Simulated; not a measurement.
# RhI3: the cell at several levels of theory

Aim: relax RhI3 built on the database structure prototype with PBE-D3(BJ) and r2SCAN+rVV10 and see how far the functionals disagree on the cell.

Program: an electronic-structure code. PAW datasets, plane waves, zero pressure. Calculated at 0 K for a non-magnetic cell.

### Step 1. Starting point

Space group C2/m (No. 12), monoclinic; conventional cell a = 6.866 Å, b = 11.893 Å, c = 7.108 Å, β = 107.1°, 34.67 Å³ an atom. Near Rh stand 6 I at 2.68 Å; near I stand 2 Rh at 2.68 Å.

Structure file:

```xyz
8
Lattice="3.4332 -5.9463 0.0000 3.4332 5.9463 0.0000 -2.0957 0.0000 6.7925" Properties=species:S:1:pos:R:3 pbc="T T T"
Rh    3.4332   -3.9645    0.0000
Rh    3.4332    3.9645    0.0000
I     4.6554   -2.1214    1.5079
I     0.1152    2.1214    5.2846
I     0.1152   -2.1214    5.2846
I     4.6554    2.1214    1.5079
I     0.9870    0.0000    1.5137
I     3.7836    0.0000    5.2788
```

### Step 2. Relaxing with PBE-D3(BJ)

File input.yaml:

```yaml
crystal:
  lattice:
    - [3.4331518086, -5.94628591, 0.0]
    - [3.4331518086, 5.94628591, 0.0]
    - [-2.0957041792, 0.0, 6.792512192]
  atoms:
    - { symbol: Rh, position: [0.83336288, 0.16663712, 0.0] }
    - { symbol: Rh, position: [0.16663712, 0.83336288, 0.0] }
    - { symbol: I, position: [0.92413516, 0.5673825, 0.22199773] }
    - { symbol: I, position: [0.07586484, 0.4326175, 0.77800227] }
    - { symbol: I, position: [0.4326175, 0.07586484, 0.77800227] }
    - { symbol: I, position: [0.5673825, 0.92413516, 0.22199773] }
    - { symbol: I, position: [0.21176385, 0.21176385, 0.22284976] }
    - { symbol: I, position: [0.78823615, 0.78823615, 0.77715024] }
kpoints:
  mp_grid: { grid: [4, 4, 4] }
hamiltonian:
  xc: pbe
  dispersion: d3bj
scf:
  occupations: { method: fermi_dirac, width: 0.02 }
relax:
  f_tol: 0.005
  cell: {}
output:
  write_density: true
  write_potential: true
  elf: true
  volumetric_format: npy
```

Started as:

```
> dft run input.yaml --threads 4 --pin off --max-ram 5529MiB --backend cpu --events-out ev --progress --plain --runs-dir out
```

Log, cut to the lines that bear on the results:

```text
Warning: RAYON_NUM_THREADS=4 ignored (pool sized by the plan → 4); use --threads N
[...]
Pseudopotentials: kind: paw
Pseudopotential: Rh, paw, valence charge 17, recommended cutoff 420 eV (normal), Rh.paw
Pseudopotential: I, paw, valence charge 17, recommended cutoff 420 eV (normal), I.paw
Functional definition: PBE
[...]
Crystal: 8 atoms, lattice volume = 277.332 Å³
Basis set: ecut = 420 eV, 5427 PW (Γ), exchange–correlation on 96×96×96 points (8 copies of the dense FFT grid, shifted against one another)
Bands: 82, of which v1, the nominal top of the filled ones, is band 68 counted from 1 (67 counted from 0)
Symmetry: 4 space group operations
Space group: C2/m (ITA 12), of the structure as read, at distance tolerance 6.5e-5 Å
k-points: 24 of 64
[...]
SCF iter   1: F=—  HF=-57888.196242 eV  |F-HF|=—  |Δ(HF+E_count)|=         —  Δρ=2.33e-3  dr2=5.68e-3  ethr=1.77e-3  ⟨swp⟩=8.5  Hψ=8649  notcnv=0  defer=10
[...]
relax step   1: F+E_penalty+E_count = -57888.19964186 eV  Δ(F+E_penalty+E_count) = +0.000e0 eV  max|allowed force component| = 3.849e-2 eV/Å  Δτ_max = 0.0000 Å  P = -0.973 GPa  Ω = 277.332 Å³  (8 SCF iters, dr2 threshold 1.00e-7 eV, accepted)
[...]
  atom   5  I      0.00163623    -0.00105348     0.00069022
  atom   6  I     -0.00163623     0.00105348    -0.00069022
  atom   7  I      0.00100874     0.00000000     0.00108383
  atom   8  I     -0.00100874    -0.00000000    -0.00108383
[...]
--- Stress (GPa, compression-positive) ---
        0.007121      -0.000000       0.009907
       -0.000000      -0.001411      -0.000000
        0.009907      -0.000000      -0.001832
  P = ⅓ Tr σ = 0.0013 GPa (0.013 kbar)
--- Band table (eV; the first three rows and the last of 24) ---
[...]
--- Relaxed structure (6 steps of the walk, 6 accepted, 1 SCFs on fresh bases) ---
  F+E_penalty+E_count = -57888.29684441 eV   max|allowed force component| = 2.782e-3 eV/Å   (the final SCF, on the basis selected at the relaxed cell)
  cell:  # Å, volume = 253.8752 Å³
    - [3.3887900123517873, -5.870573304083724, -0.001477320598388537]
    - [3.3887900123517873, 5.870573304083724, -0.001477320598388697]
    - [-2.071547227150749, -9.125042578666393e-17, 6.381556808429782]
  atoms:
    - { symbol: Rh, position: [0.8334585724240657, 0.16654142757593432, -2.710505431213761e-19] }
    - { symbol: Rh, position: [0.16654142757593432, 0.8334585724240657, -2.981555974335137e-19] }
    - { symbol: I, position: [0.921999440376177, 0.5714429621349124, 0.23518529726951243] }
    - { symbol: I, position: [0.07800055962382299, 0.4285570378650876, 0.7648147027304875] }
    - { symbol: I, position: [0.4285570378650876, 0.07800055962382299, 0.7648147027304874] }
    - { symbol: I, position: [0.5714429621349124, 0.921999440376177, 0.2351852972695124] }
    - { symbol: I, position: [0.22179912843020325, 0.22179912843020325, 0.23814711117257545] }
    - { symbol: I, position: [0.7782008715697969, 0.7782008715697969, 0.7618528888274245] }
```

Run time: 96 s. Hardware: 4 threads of Arm Neoverse N1, shared host; peak memory 1 GiB.

Ionic steps:

```
step  energy change (meV/atom)  largest force (eV/Å)  pressure (GPa)  volume (Å³/atom)
   1                       0.0                0.0385           -0.97            34.666
   2                      -6.1                0.1485            0.15            31.145
   3                     -11.9                0.0632            0.34            31.833
   4                     -12.6                0.0205           -0.01            31.775
   5                     -12.7                0.0127            0.01            31.736
   6                     -12.7                0.0028            0.00            31.734
   7                     -12.2                0.0028            0.00            31.734
```

Step 7 solves the same cell on a plane-wave basis chosen anew, so the energy can jump there without a move.

The table lists every geometry solved, with passes on a fresh basis, whose energies don't compare exactly with the rows above.

Edges and angles are those of the input's own cell, so that the axes keep their names.

|  | before | after | change |
| --- | --- | --- | --- |
| a (Å) | 6.866 | 6.778 | -1.28 % |
| b (Å) | 6.866 | 6.778 | -1.28 % |
| c (Å) | 7.108 | 6.709 | -5.61 % |
| α (°) | 98.477 | 98.892 | +0.42 % |
| β (°) | 98.477 | 98.892 | +0.42 % |
| γ (°) | 119.999 | 120.009 | +0.01 % |
| volume (Å³/atom) | 34.666 | 31.734 | -8.46 % |
| shortest distance (Å) | 2.677 | 2.665 | -0.43 % |
| space group | C2/m | C2/m | same |

Axes a, b and c in the maps are those of this run's conventional cell (a, b, c = 6.778, 11.741, 6.709 Å).

Density in a lattice plane of the grid's cell (edges 6.78 and 6.71 Å, at 0.167 of the third edge), which holds Rh and I.

Ten even steps from '0' (0.01 e/Å³) to '9' (16.87 e/Å³):
```
631000000000000000000135
210000000000000000000012
000001221000000000000000
000015883000000000000000
000027972000000000000000
000024520000000000000000
000000000000000000000000
000000000000000000000000
000000000000000000000000
000000000000000000000000
000000000000000000000000
000000000000000000000000
000000000000000000000000
000000000000000002542000
000000000000000027972000
000000000000000038851000
000000000000000012210000
221000000000000000000001
653100000000000000000013
873000000000000000000037
```
Columns run along the first of these edges and rows up along the second, over one cell in 24 and 20 even steps from the bottom left corner. Atoms in the plane (fractional): Rh at (0.00, 1.00), I at (0.25, 0.76), I at (0.75, 0.24).

ELF in the same plane.

Ten even steps from ' ' (0.01) to '@' (0.78):
```
@@%%==::==**##########==....  ........::==##@@@@
%%==::==##########%%%%##--..        ..::--++##%%
==::==%%##**++==**##%%%%==..        ..::::--==++
::==####**--::::==##%%%%==        ......::::::::
::**%%##++::==::++%%%%##::        ..............
--##%%##**----++##%%%%==..          ....      ..
--##@@%%%%####%%%%%%**::                      ..
::##@@@@@@@@@@@@%%**::                          
..--##@@@@@@%%**==..                            
    ::======::..                  ..::======::  
..                            ..==**%%@@@@@@##--
::                          ::**%%@@@@@@@@@@@@##
--..                      ::**%%%%%%####%%%%@@##
--..      ....          ..==%%%%##++----**##%%##
::..............        ::##%%%%++::==::++##%%**
::::::::::......        ==%%%%##==::::--**####==
==++==--::::..        ..==%%%%##**==++**##%%==::
%%%%##++--::..        ..--##%%%%##########==::==
@@@@@@##==::........  ....==##########**==::==%%
@@@@@@**--::--======--......--======--::--**@@@@
```
Columns run along the first of these edges and rows up along the second, over one cell in 24 and 20 even steps from the bottom left corner. Atoms in the plane (fractional): Rh at (0.00, 1.00), I at (0.25, 0.76), I at (0.75, 0.24).

Both are smooth fields of the valence electrons: close to the nuclei they are not physical.

Outside the cores ELF peaks at 0.86 beside I, off the lines to its neighbours, 1.4 Å from I; 0.67 on the I–Rh line, 1.2 Å from I.

### Step 3. Relaxing with r2SCAN+rVV10

Start: the result of step 2.

File input.yaml:

```yaml
crystal:
  lattice:
    - [3.3887900124, -5.8705733041, -0.0014773206]
    - [3.3887900124, 5.8705733041, -0.0014773206]
    - [-2.0715472272, 0.0, 6.3815568084]
  atoms:
    - { symbol: Rh, position: [0.8334585724, 0.1665414276, 0.0] }
    - { symbol: Rh, position: [0.1665414276, 0.8334585724, 0.0] }
    - { symbol: I, position: [0.9219994404, 0.5714429621, 0.2351852973] }
    - { symbol: I, position: [0.0780005596, 0.4285570379, 0.7648147027] }
    - { symbol: I, position: [0.4285570379, 0.0780005596, 0.7648147027] }
    - { symbol: I, position: [0.5714429621, 0.9219994404, 0.2351852973] }
    - { symbol: I, position: [0.2217991284, 0.2217991284, 0.2381471112] }
    - { symbol: I, position: [0.7782008716, 0.7782008716, 0.7618528888] }
kpoints:
  mp_grid: { grid: [4, 4, 4] }
hamiltonian:
  xc: r2scan
  dispersion: rvv10
scf:
  occupations: { method: fermi_dirac, width: 0.02 }
relax:
  f_tol: 0.005
  cell: {}
output:
  write_density: true
  write_potential: true
  elf: true
  volumetric_format: npy
```

Started as:

```
> dft run input.yaml --threads 4 --pin off --max-ram 5529MiB --backend cpu --events-out ev --progress --plain --runs-dir out
```

Log:

```text
Warning: RAYON_NUM_THREADS=4 ignored (pool sized by the plan → 4); use --threads N
Engine: dft, aarch64-unknown-linux-gnu
[... 1 set-up line as earlier in the session ...]
Pseudopotential: Rh, paw, valence charge 17, recommended cutoff 500 eV (meta_gga), Rh.paw
Pseudopotential: I, paw, valence charge 17, recommended cutoff 500 eV (meta_gga), I.paw
Functional definition: r2SCAN+rVV10
  parameter k0 = 0.174
  parameter k1 = 0.065
  parameter a1 = 4.9479
  exchange = r2scan_x(k0 = k0, k1 = k1, a1 = a1)
  correlation = r2scan_c + rvv10(11.95, 0.0093)
Crystal: 8 atoms, lattice volume = 253.875 Å³
Basis set: ecut = 500 eV, 6477 PW (Γ), exchange–correlation on 240×240×240 points (64 copies of the dense FFT grid, shifted against one another)
Bands: 82, of which v1, the nominal top of the filled ones, is band 68 counted from 1 (67 counted from 0)
[... 1 set-up line as earlier in the session ...]
Space group: C2/m (ITA 12), of the structure as read, at distance tolerance 6.3e-5 Å
k-points: 24 of 64
Non-local potential: Rh, projectors of the file, l = 0: 3, l = 1: 2, l = 2: 2, l = 3: 1
Non-local potential: I, projectors of the file, l = 0: 2, l = 1: 2, l = 2: 2, l = 3: 2
PAW form: soft (Blöchl's): semilocal exchange-correlation on the pseudo side does not see the compensation charge
rVV10 density: all electrons in the spheres
PAW frozen core: Rh, regenerated for the run's functional (the file was generated under x = pbe(κ = 0.804, μ = 0.2195149727645171), c = pbe(β = 0.06672455060314922))
PAW frozen core: I, regenerated for the run's functional (the file was generated under x = pbe(κ = 0.804, μ = 0.2195149727645171), c = pbe(β = 0.06672455060314922))
PAW one-centre angular grid: Rh, 590 points (default); XC on 160 Gauss nodes
PAW one-centre angular grid: I, 590 points (default); XC on 160 Gauss nodes
Initial density: superposition of atomic densities (neutral atoms: chi_scale 0, normalization atom), corrected by the library's trained network
Initial wavefunctions: pseudopotential atomic-orbital guess
Functional: x = r2scan, c = r2scan + rvv10(b = 11.95, C = 0.0093); τ floored in thin density (d = 2e-4 eV/Å³)
SCF iter   1: F=—  HF=-57985.743302 eV  |F-HF|=—  |Δ(HF+E_count)|=         —  Δρ=8.20e-3  dr2=1.06e-1  dr2_τ=1.41e-1  ethr=1.77e-3  ⟨swp⟩=8.6  Hψ=8736  notcnv=0  defer=12
preconditioner: auto → Resta (q_TF=auto, 2.459 Å⁻¹)  ε∞=4.2  [insulator: Δε(μ)=1.107 eV  Ē_g=10.091 eV  σ=0.020 eV  W_gap=1.00  n_scr=64 (ndim 8)  ℏωp=18.1 eV  f_vac=0.079  D(μ)=0.00/eV (n_scr^D=0)  ε∞_Penn≈4.2]
SCF iter   2: F=—  HF=-57985.832658 eV  |F-HF|=—  |Δ(HF+E_count)|=   8.94e-2  Δρ=4.00e-3  dr2=3.11e-2  dr2_τ=4.98e-3  ethr=7.80e-5  ⟨swp⟩=3.0  Hψ=3259  notcnv=0  defer=236
SCF iter   3: F=—  HF=-57985.831577 eV  |F-HF|=—  |Δ(HF+E_count)|=   1.08e-3  Δρ=2.76e-3  dr2=7.29e-3  dr2_τ=6.92e-4  ethr=2.29e-5  ⟨swp⟩=3.0  Hψ=2432  notcnv=0  defer=236
SCF iter   4: F=—  HF=-57985.833507 eV  |F-HF|=—  |Δ(HF+E_count)|=   1.93e-3  Δρ=1.05e-3  dr2=1.40e-3  dr2_τ=8.36e-5  ethr=5.36e-6  ⟨swp⟩=2.0  Hψ=1886  notcnv=0  defer=236
SCF iter   5: F=—  HF=-57985.833778 eV  |F-HF|=—  |Δ(HF+E_count)|=   2.71e-4  Δρ=1.62e-4  dr2=7.48e-5  dr2_τ=3.07e-6  ethr=1.03e-6  ⟨swp⟩=2.0  Hψ=2308  notcnv=0  defer=236
SCF iter   6: F=—  HF=-57985.833820 eV  |F-HF|=—  |Δ(HF+E_count)|=   4.20e-5  Δρ=2.81e-5  dr2=3.11e-6  dr2_τ=1.08e-7  ethr=5.50e-8  ⟨swp⟩=2.0  Hψ=2452  notcnv=0  defer=236
SCF iter   7: F=—  HF=-57985.833821 eV  |F-HF|=—  |Δ(HF+E_count)|=   7.85e-7  Δρ=8.46e-6  dr2=1.70e-7  dr2_τ=7.43e-9  ethr=2.29e-9  ⟨swp⟩=2.9  Hψ=3364  notcnv=0  defer=236
SCF iter   8: F=-57985.833821 eV  HF=-57985.833821 eV  |F-HF|=1.10e-9  |Δ(HF+E_count)|=   5.22e-8  Δρ=2.13e-6  dr2=1.46e-8  dr2_τ=7.46e-10  ethr=7.35e-11  ⟨swp⟩=8.8  Hψ=10868  notcnv=0
SCF 1 converged in 8 iterations: F = -57985.833821 eV  dr2 = 1.46e-8
relax step   1: F+E_penalty+E_count = -57985.83382074 eV  Δ(F+E_penalty+E_count) = +0.000e0 eV  max|allowed force component| = 4.312e-2 eV/Å  Δτ_max = 0.0000 Å  P = +0.345 GPa  Ω = 253.875 Å³  (8 SCF iters, dr2 threshold 1.00e-7 eV, accepted)
[... from here on, the SCF cycles and remarks between the steps are left out ...]
relax step   2: F+E_penalty+E_count = -57985.81459951 eV  Δ(F+E_penalty+E_count) = +1.922e-2 eV  max|allowed force component| = 2.028e-1 eV/Å  Δτ_max = 0.0788 Å  P = +0.054 GPa  Ω = 267.560 Å³  energy of the carried Pulay correction = -2.397e-3 eV  (7 SCF iters, dr2 threshold 6.10e-7 eV, rejected (line search))
relax step   3: F+E_penalty+E_count = -57985.84487702 eV  Δ(F+E_penalty+E_count) = -1.106e-2 eV  max|allowed force component| = 8.409e-3 eV/Å  Δτ_max = 0.0238 Å  P = +0.032 GPa  Ω = 258.971 Å³  energy of the carried Pulay correction = -9.076e-4 eV  (10 SCF iters, accepted)
relax step   4: F+E_penalty+E_count = -57985.84557615 eV  Δ(F+E_penalty+E_count) = -6.991e-4 eV  max|allowed force component| = 6.180e-3 eV/Å  Δτ_max = 0.0072 Å  P = +0.023 GPa  Ω = 260.156 Å³  energy of the carried Pulay correction = -1.116e-3 eV  (7 SCF iters, dr2 threshold 4.53e-8 eV, accepted)
relax step   5: F+E_penalty+E_count = -57985.84554878 eV  Δ(F+E_penalty+E_count) = +2.737e-5 eV  max|allowed force component| = 8.039e-3 eV/Å  Δτ_max = 0.0033 Å  P = -0.022 GPa  Ω = 260.453 Å³  energy of the carried Pulay correction = -1.168e-3 eV  (7 SCF iters, dr2 threshold 2.39e-9 eV, accepted)
relax step   6: F+E_penalty+E_count = -57985.84558066 eV  Δ(F+E_penalty+E_count) = -3.187e-5 eV  max|allowed force component| = 1.337e-3 eV/Å  Δτ_max = 0.0017 Å  P = -0.001 GPa  Ω = 260.405 Å³  energy of the carried Pulay correction = -1.160e-3 eV  (6 SCF iters, dr2 threshold 4.04e-9 eV, accepted)
relax step   7: F+E_penalty+E_count = -57985.84683971 eV  Δ(F+E_penalty+E_count) = -1.259e-3 eV  max|allowed force component| = 1.353e-3 eV/Å  Δτ_max = 0.0000 Å  P = +0.002 GPa  Ω = 260.405 Å³  stress off target by 4.37e-3 GPa  SCF on the basis re-selected at this cell (its energy is not comparable with the rows above)  (6 SCF iters)
basis re-selected at this cell: Δ(F+E_penalty+E_count) = -1.259e-3 eV, ΔP = +0.003 GPa vs the last step (what re-selecting the basis moved, of the pressure what is left beyond the Pulay correction that the steps carried, after the strain that the cell walked since its last selection, with what the two solves' SCF thresholds leave and, on support functions, any second-order correction that the steps lacked; it is no measure of the basis error at this ecutwfc). This SCF's stress stands 4.37e-3 GPa from its target on what of the cell is left free (relax.cell.stress_tol is 5.00e-2 GPa) and its largest allowed force component is 1.35e-3 eV/Å (relax.f_tol is 5.00e-3 eV/Å): within both
SCF converged after 6 iterations
Free energy (F): -57985.846840 eV
Harris-Foulkes:  -57985.846840 eV  (|F-HF|=5.09e-11)
Internal energy: -57985.846840 eV  (E = F + TS)
E sigma→0 (E₀):  -57985.846840 eV
Fermi energy:    8.147004 eV
--- Per-component energies (eV) ---
  E_band       = -2877.793377
  E_kinetic    = 2279.709887
  E_local      = -18606.606142  (includes V_loc(G=0)·N_el)
  E_nonlocal   = 167.867635
  E_hartree    = 8881.382016
  E_xc         = -1141.384374
  E_vxc        = -1459.324143  (∫ρ·V_xc dr)
  E_paw        = -36240.238502  (= ΣΔE_a)
  E_vpaw       = -3112.704715  (= ΣTr[D̂ρ^β])
  E_aug_tail   = 0.000530  (compensation charges beyond the density's cutoff)
  E_vtau       = 90.500167  (kinetic-family band-sum trace: ∫τ·v_τ [+ j·A + Jᵃ·Aᵃ] dr)
  E_ewald      = -13326.276288
  E_core_change = -0.301601  (= ΣΔE_core)
  E_smearing   = -0.000000  (= −TS)
  E_closure    = 0.000000  (closes the sum)
  Σ components = -57985.846840   (vs F -57985.846840, Δ=0.00e0)
--- Forces (eV/Å), atoms counted from 1 ---
  atom   1  Rh     0.00000000     0.00135312     0.00000000
  atom   2  Rh    -0.00000000    -0.00135312    -0.00000000
  atom   3  I      0.00011327    -0.00024772     0.00000976
  atom   4  I     -0.00011327     0.00024772    -0.00000976
  atom   5  I     -0.00011327    -0.00024772    -0.00000976
  atom   6  I      0.00011327     0.00024772     0.00000976
  atom   7  I     -0.00069884     0.00000000    -0.00013538
  atom   8  I      0.00069884    -0.00000000     0.00013538
  max |Σ_I F_I| component: 0.00e0 eV/Å
--- Stress (GPa, compression-positive) ---
       -0.000398      -0.000000      -0.001315
       -0.000000       0.001593      -0.000000
       -0.001315      -0.000000       0.004012
  P = ⅓ Tr σ = 0.0017 GPa (0.017 kbar)
--- Band table (eV; the first three rows and the last of 24) ---
  k-point 0: bands = ["-72.7740", "-72.7738", "-39.8981", "-39.8940", "-39.8890", "-39.8889", "-39.8881", "-39.8877", "-38.2529", "-38.2514", "-38.2479", "-38.2466", "-38.2465", "-38.2441", "-38.2436", "-38.2425", "-38.2390", "-38.2379", "-38.2377", "-38.2358", "-38.1014", "-38.1013", "-38.1006", "-38.1006", "-38.0996", "-38.0993", "-38.0795", "-38.0795", "-38.0792", "-38.0787", "-38.0772", "-38.0766", "-38.0416", "-38.0401", "-38.0400", "-38.0386", "-38.0384", "-38.0367", "-6.2999", "-5.1038", "-5.0053", "-4.9756", "-4.9272", "-4.9142", "2.4565", "2.4866", "3.2408", "3.3958", "3.4164", "3.5181", "3.6203", "3.6794", "4.2432", "4.3268", "4.4000", "4.4782", "5.6386", "5.9207", "5.9243", "5.9245", "6.4608", "6.5403", "6.5910", "6.5935", "6.8720", "7.2275", "7.3627", "7.3827", "8.7540", "8.9836", "9.4235", "9.4467", "13.1685", "13.3108", "13.4984", "13.9804", "14.5399", "15.1118", "15.5186", "15.7922", "16.1303", "16.3032"]
[... 3 lines left out ...]
--- Relaxed structure (6 steps of the walk, 5 accepted, 1 SCFs on fresh bases) ---
  F+E_penalty+E_count = -57985.84683971 eV   max|allowed force component| = 1.353e-3 eV/Å   (the final SCF, on the basis selected at the relaxed cell)
  cell:  # Å, volume = 260.4050 Å³
    - [3.399342637287686, -5.886790203286171, -0.0061191671480796865]
    - [3.399342637287686, 5.886790203286171, -0.0061191671480796865]
    - [-2.0866831232157548, 6.0649079782303975e-33, 6.510232345246824]
  atoms:
    - { symbol: Rh, position: [0.8333830833460222, 0.1666169166539778, 0.0] }
    - { symbol: Rh, position: [0.1666169166539778, 0.8333830833460222, 0.0] }
    - { symbol: I, position: [0.9232795658333824, 0.570839913955617, 0.23088742539910187] }
    - { symbol: I, position: [0.07672043416661792, 0.4291600860443834, 0.769112574600898] }
    - { symbol: I, position: [0.4291600860443834, 0.07672043416661792, 0.769112574600898] }
    - { symbol: I, position: [0.570839913955617, 0.9232795658333824, 0.23088742539910187] }
    - { symbol: I, position: [0.21876385179192773, 0.21876385179192773, 0.23397721553155154] }
    - { symbol: I, position: [0.7812361482080724, 0.7812361482080724, 0.7660227844684485] }
```

Wall time 4.8 min (4 threads of Arm Neoverse N1, shared host); peak memory 1.9 GiB.

Ionic steps:

```
step  energy change (meV/atom)  largest force (eV/Å)  pressure (GPa)  volume (Å³/atom)
   1                       0.0                0.0431            0.34            31.734
  2*                       2.4                0.2028            0.05            33.445
   3                      -1.4                0.0084            0.03            32.371
   4                      -1.5                0.0062            0.02            32.520
   5                      -1.5                0.0080           -0.02            32.557
   6                      -1.5                0.0013            0.00            32.551
   7                      -1.6                0.0014            0.00            32.551
```

A star marks a trial step that the optimiser took back.

Step 7 solves the same cell on a plane-wave basis chosen anew, so the energy can jump there without a move.

The table lists every geometry solved, with passes on a fresh basis, whose energies don't compare exactly with the rows above.

Edges and angles are those of the input's own cell, so that the axes keep their names.

|  | before | after | change |
| --- | --- | --- | --- |
| a (Å) | 6.778 | 6.798 | +0.29 % |
| b (Å) | 6.778 | 6.798 | +0.29 % |
| c (Å) | 6.709 | 6.836 | +1.89 % |
| α (°) | 98.892 | 98.829 | -0.06 % |
| β (°) | 98.892 | 98.829 | -0.06 % |
| γ (°) | 120.009 | 119.991 | -0.01 % |
| volume (Å³/atom) | 31.734 | 32.551 | +2.57 % |
| shortest distance (Å) | 2.665 | 2.666 | +0.04 % |
| space group | C2/m | C2/m | same |

### Step 4. The cells side by side

| level | a (Å) | b (Å) | c (Å) | β (°) | volume (Å³/atom) | space group | SCF geometries |
| --- | --- | --- | --- | --- | --- | --- | --- |
| PBE-D3(BJ) | 6.778 | 11.741 | 6.709 | 108.009 | 31.734 | C2/m | 7 |
| r2SCAN+rVV10 | 6.799 | 11.774 | 6.836 | 107.875 | 32.551 | C2/m | 7 |

In words: From the start to the first minimum the volume moved by -8.5 %. PBE-D3(BJ) gives the smallest cell and r2SCAN+rVV10 the largest; they differ by 2.6 % in volume, a mean of 0.9 % in length.
